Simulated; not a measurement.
# TaC: field gradients as cell or settings change, part 2 of 2

More tests of how the quadrupolar parameters of TaC respond to changes of cell, atoms or settings. The cell is an entry of the Crystallography Open Database (COD). Its positions were relaxed in an earlier run. Planned: z stretched by -3 %, ions relaxed; z stretched by -2 %, ions relaxed; z stretched by -1 %, ions relaxed; z stretched by +1 %, ions relaxed.

DFT, PBE, plane-wave PAW, default files, scalar-relativistic, frozen cores. Earlier steps stand in the parts before.

## (4) Z stretched by -1 %, ions relaxed

The input, input.yaml:

```yaml
crystal:
  lattice:
    - [0.0, 2.245, 2.22255]
    - [2.245, 0.0, 2.22255]
    - [2.245, 2.245, 0.0]
  atoms:
    - { symbol: Ta, position: [0.0, 0.0, 0.0], spin: 1.0 }
    - { symbol: C, position: [0.5, 0.5, 0.5] }
magnetization:
  spin_polarized: true
kpoints:
  mp_grid: { grid: [18, 18, 18] }
scf:
  occupations: { method: fermi_dirac, width: 0.05 }
hamiltonian:
  xc: pbe
  pseudopotentials: { kind: paw, frozen_core: stored }
output:
  forces: true
  stress: true
  populations: true
  efg: { quadrupole_moments_barn: { Ta: 3.17 } }
relax:
  f_tol: 0.02
  max_steps: 60
```

Launch:

```bash
$ dft run input.yaml --threads 1 --pin off --max-ram 3072MiB --backend cpu --events-out ev --progress --plain --runs-dir out
```

What it wrote, shortened:

```text
Warning: output.stress: scf.convergence.dr2_threshold = 1e-7 eV (the SCF's general default) is looser than the 2e-10 eV advised for a printed stress (1e-10 eV for each atom of the cell: 2). What an SCF threshold leaves in a stress goes as its square root, and in the free energy as the [...]
Warning: RAYON_NUM_THREADS=1 ignored (pool sized by the plan → 1); use --threads N
Ta: output.efg is read without spin–orbit coupling, which moves field gradients at and beside such atoms by some per cent and up to a factor of two; PAW files take it under magnetization.noncollinear and magnetization.spin_orbit
[...]
Pseudopotentials: kind: paw
Pseudopotential: Ta, paw, valence charge 13, recommended cutoff 420 eV (normal), Ta.paw
Pseudopotential: C, paw, valence charge 4, recommended cutoff 420 eV (normal), C.paw
Functional definition: PBE
[...]
Crystal: 2 atoms, lattice volume = 22.403 Å³
Basis set: ecut = 420 eV, 427 PW (Γ), exchange–correlation on 48×48×48 points (8 copies of the dense FFT grid, shifted against one another)
Bands: 13, of which v1, the nominal top of the filled ones, is band 9 counted from 1 (8 counted from 0)
Symmetry: 16 space group operations
[...]
WARN: the starting moments were not kept: the SCF closed with an absolute magnetisation of 1.0e-6 μB, where they sum to 1 μB in size (1 site). That is at most 0.1 of that sum. Measured as dr2_m measures the in/out step, that magnetisation stands 2.1e-13 eV from none, at or under the [...]
       -0.000000      -0.000000       3.973056
  P = ⅓ Tr σ = 0.2560 GPa (2.560 kbar)
--- PAW observables at the nuclei: V_zz in 10²¹ V/m², potentials from the cell's mean, atoms counted from 1 ---
  atom   1  Ta V_zz =    -4.598197   η = 0.0000   by run symmetry: allowed   C_q = -352.4530 MHz
            electrostatic potential = -14499.964658 V   contact ρ = 8154443.724745 e/Å³   contact ρ_s (e/Å³): all electrons +0.000011, valence +0.000011
  atom   2  C  V_zz =    -0.193222   η = 0.0000   by run symmetry: allowed
            electrostatic potential = -430.461638 V   contact ρ = 868.433868 e/Å³   contact ρ_s (e/Å³): all electrons +0.000000, valence +0.000000
--- Band table (eV; the first three rows and the last of 960) ---
  k-point 0 ↑: bands = ["-49.0476", "-15.3221", "-15.3221", "-15.3138", "5.0299", "18.3932", "18.3932", "18.5086", "19.2352", "19.2352", "19.2894", "20.3216", "20.4455"]
[...]
--- Relaxed structure (1 steps of the walk, 1 accepted, 0 SCFs on fresh bases) ---
  F+E_penalty+E_count = -10184.38300426 eV   max|allowed force component| = 2.298e-29 eV/Å
  atoms:
    - { symbol: Ta, position: [0.0, 0.0, 0.0] }
    - { symbol: C, position: [0.5000000000000001, 0.5000000000000001, 0.4999999999999999] }
--- Löwdin populations: 2 sites ---
  site symbol       q [e]    m [muB]
     0     Ta     12.1344    -0.0000
     1      C      4.8089     0.0000
  spilling = 0.003331 (of n_electrons = 17.000000)
```

It took 66 s on 1 thread of Intel Xeon at 2.50GHz (Skylake/Cascade Lake), shared host; peak memory 0.6 GiB.

No atom moved: the forces were under the tolerance from the start.

State: no gap over 0.1 eV on the mesh, largest force 0.000 eV/Å, pressure 0.3 GPa.

Against step 2 (V_zz in 10²¹ V/m²):

```tsv
site	atoms	V_zz, step 2	V_zz, step 4	η, step 2	η, step 4
Ta	1	-14.47	-4.60	0.00	0.00
C	2	-0.59	-0.19	0.00	0.00
```

The sizes of the gradients above 0.15 moved by 68 % at Ta (-14.47 to -4.60). With rigid cores the core electrons don't respond to the crystal's field.

## (5) Z stretched by +1 %, ions relaxed

input.yaml: that of step 4 with these lines changed.

```diff
@@ -2,4 +2,4 @@
   lattice:
-    - [0.0, 2.245, 2.22255]
-    - [2.245, 0.0, 2.22255]
+    - [0.0, 2.245, 2.26745]
+    - [2.245, 0.0, 2.26745]
     - [2.245, 2.245, 0.0]
@@ -22,2 +22,6 @@
   efg: { quadrupole_moments_barn: { Ta: 3.17 } }
+  write_density: true
+  write_potential: true
+  elf: true
+  volumetric_format: npy
 relax:
```

Launch:

```bash
$ dft run input.yaml --threads 1 --pin off --max-ram 3072MiB --backend cpu --events-out ev --progress --plain --runs-dir out
```

What it wrote, shortened:

```text
Warning: output.stress: scf.convergence.dr2_threshold = 1e-7 eV (the SCF's general default) is looser than the 2e-10 eV advised for a printed stress (1e-10 eV for each atom of the cell: 2). What an SCF threshold leaves in a stress goes as its square root, and in the free energy as the [...]
Warning: RAYON_NUM_THREADS=1 ignored (pool sized by the plan → 1); use --threads N
Ta: output.efg is read without spin–orbit coupling, which moves field gradients at and beside such atoms by some per cent and up to a factor of two; PAW files take it under magnetization.noncollinear and magnetization.spin_orbit
[...]
Pseudopotentials: kind: paw
Pseudopotential: Ta, paw, valence charge 13, recommended cutoff 420 eV (normal), Ta.paw
Pseudopotential: C, paw, valence charge 4, recommended cutoff 420 eV (normal), C.paw
Functional definition: PBE
[...]
Crystal: 2 atoms, lattice volume = 22.856 Å³
Basis set: ecut = 420 eV, 459 PW (Γ), exchange–correlation on 48×48×48 points (8 copies of the dense FFT grid, shifted against one another)
Bands: 13, of which v1, the nominal top of the filled ones, is band 9 counted from 1 (8 counted from 0)
Symmetry: 16 space group operations
[...]
WARN: the starting moments were not kept: the SCF closed with an absolute magnetisation of 1.0e-6 μB, where they sum to 1 μB in size (1 site). That is at most 0.1 of that sum. Measured as dr2_m measures the in/out step, that magnetisation stands 1.8e-13 eV from none, at or under the [...]
        0.000000      -4.305944       0.000000
        0.000000       0.000000      -9.329357
  P = ⅓ Tr σ = -5.9804 GPa (-59.804 kbar)
--- PAW observables at the nuclei: V_zz in 10²¹ V/m², potentials from the cell's mean, atoms counted from 1 ---
  atom   1  Ta V_zz =    +4.363183   η = 0.0000   by run symmetry: allowed   C_q = +334.4391 MHz
            electrostatic potential = -14499.312617 V   contact ρ = 8154440.208885 e/Å³   contact ρ_s (e/Å³): all electrons +0.000002, valence +0.000005
  atom   2  C  V_zz =    +0.190918   η = 0.0000   by run symmetry: allowed
            electrostatic potential = -429.870766 V   contact ρ = 868.424844 e/Å³   contact ρ_s (e/Å³): all electrons +0.000000, valence +0.000000
--- Band table (eV; the first three rows and the last of 960) ---
  k-point 0 ↑: bands = ["-49.5293", "-15.8087", "-15.7994", "-15.7994", "4.7440", "17.9659", "18.0786", "18.0786", "18.8080", "18.8552", "18.8552", "19.8697", "20.0012"]
[...]
--- Relaxed structure (1 steps of the walk, 1 accepted, 0 SCFs on fresh bases) ---
  F+E_penalty+E_count = -10184.37482964 eV   max|allowed force component| = 1.972e-30 eV/Å
  atoms:
    - { symbol: Ta, position: [0.0, 0.0, 0.0] }
    - { symbol: C, position: [0.5, 0.5, 0.5] }
--- Löwdin populations: 2 sites ---
  site symbol       q [e]    m [muB]
     0     Ta     12.1259    -0.0000
     1      C      4.8165     0.0000
  spilling = 0.003390 (of n_electrons = 17.000000)
```

Wall time 80 s (1 thread of Intel Xeon at 2.50GHz (Skylake/Cascade Lake), shared host); peak memory 0.61 GiB.

No atom moved: the forces were under the tolerance from the start.

State: no gap over 0.1 eV on the mesh, largest force 0.000 eV/Å, pressure -6.0 GPa.

Against step 2 (V_zz in 10²¹ V/m²):

```tsv
site	atoms	V_zz, step 2	V_zz, step 5	η, step 2	η, step 5
Ta	1	-14.47	4.36	0.00	0.00
C	2	-0.59	0.19	0.00	0.00
```

The sizes of the gradients above 0.15 moved by 70 % at Ta (-14.47 to 4.36), with a change of sign at Ta, C. With rigid cores the core electrons don't respond to the crystal's field.

The maps below are laid out on this run's own conventional cell (a, b, c = 3.175, 3.175, 4.535 Å).

Density in a lattice plane of the grid's cell (edges 3.17 and 4.53 Å, at 0.000 of the third edge), which holds Ta and C.

Ten even steps from '0' (0.14 e/Å³) to '9' (4.55 e/Å³):
```
8996200000002699
9874100000001478
5531000000000135
2110000000000011
0000000000000000
1100000000000001
1110000000000011
3221000000000122
3332100000001233
3332100000001233
3332100000001233
3221000000000122
1110000000000011
1100000000000001
0000000000000000
2110000000000011
5531000000000135
9874100000001478
8996200000002699
6897310000013798
```
Columns run along the first of these edges and rows up along the second, over one cell in 16 and 20 even steps from the bottom left corner. Atoms in the plane (fractional): Ta at (0.00, 0.00), C at (0.00, 0.50).

ELF in the same plane.

Ten even steps from ' ' (0.00) to '@' (0.78):
```
::==%%@@**::..::--::..::**@@%%==
##%%@@%%==....::--::....==%%@@%%
%%%%##++::....::::::....::++##%%
====--::....::::::::::....::--==
----------::::::::::::::--------
######**++==--::::::--==++**####
@@@@@@@@%%**==--::--==**%%@@@@@@
##%%@@@@@@##++------++##@@@@@@%%
..--##@@@@%%**==--==**%%@@@@##--
  ..**@@@@%%**==--==**%%@@@@**..
..--##@@@@%%**==--==**%%@@@@##--
##%%@@@@@@##++------++##@@@@@@%%
@@@@@@@@%%**==--::--==**%%@@@@@@
######**++==--::::::--==++**####
----------::::::::::::::--------
====--::....::::::::::....::--==
%%%%##++::....::::::....::++##%%
##%%@@%%==....::--::....==%%@@%%
::==%%@@**::..::--::..::**@@%%==
  ..##@@##::..::--::..::##@@##..
```
Columns run along the first of these edges and rows up along the second, over one cell in 16 and 20 even steps from the bottom left corner. Atoms in the plane (fractional): Ta at (0.00, 0.00), C at (0.00, 0.50).

Both are smooth fields of the valence electrons: close to the nuclei they are not physical.

Outside the cores ELF peaks at 0.78 in the shell around C, 0.7 Å from C.

## (6) Simulated spectra, from step 5

These are for the changed cell of step 5 (z stretched by +1 %, ions relaxed; no gap over 0.1 eV on the mesh, largest force 0.000 eV/Å, pressure -6.0 GPa).

¹⁸¹Ta (I = 7/2, Q = 3170 mb) in zero field: pure quadrupole lines, for atoms at rest. Strengths are squared matrix elements for a powder, against the strongest line of the same site.

```tsv
site	count	line (MHz)	strength
Ta	1	23.9	1.00
Ta	1	47.8	0.80
Ta	1	71.7	0.47
```

## (7) What came out

This closing draws on all 2 parts.

| quantity | value |
| --- | --- |
| state (step 1) | no gap over 0.1 eV on the mesh, largest force 0.000 eV/Å, pressure -3.0 GPa |
| V_zz by site, step 1 (10²¹ V/m²) | all zero by symmetry |
| contact density, step 1 (a₀⁻³) | Ta 1208363.7, C 128.7 |
| step 3 (z stretched by -2 %, ions relaxed) against step 2 | 35 % at Ta (-14.47 to -9.43) |
| step 4 (z stretched by -1 %, ions relaxed) against step 2 | 68 % at Ta (-14.47 to -4.60) |
| step 5 (z stretched by +1 %, ions relaxed) against step 2 | 70 % at Ta (-14.47 to 4.36), with a change of sign at Ta, C |

In words: All gradients vanish by symmetry in step 1. For step 5: the highest ¹⁸¹Ta quadrupole line lies at 71.7 MHz, for nuclei at rest; thermal motion mostly lowers such lines a little. The start moments die out, and the run ends without spin.
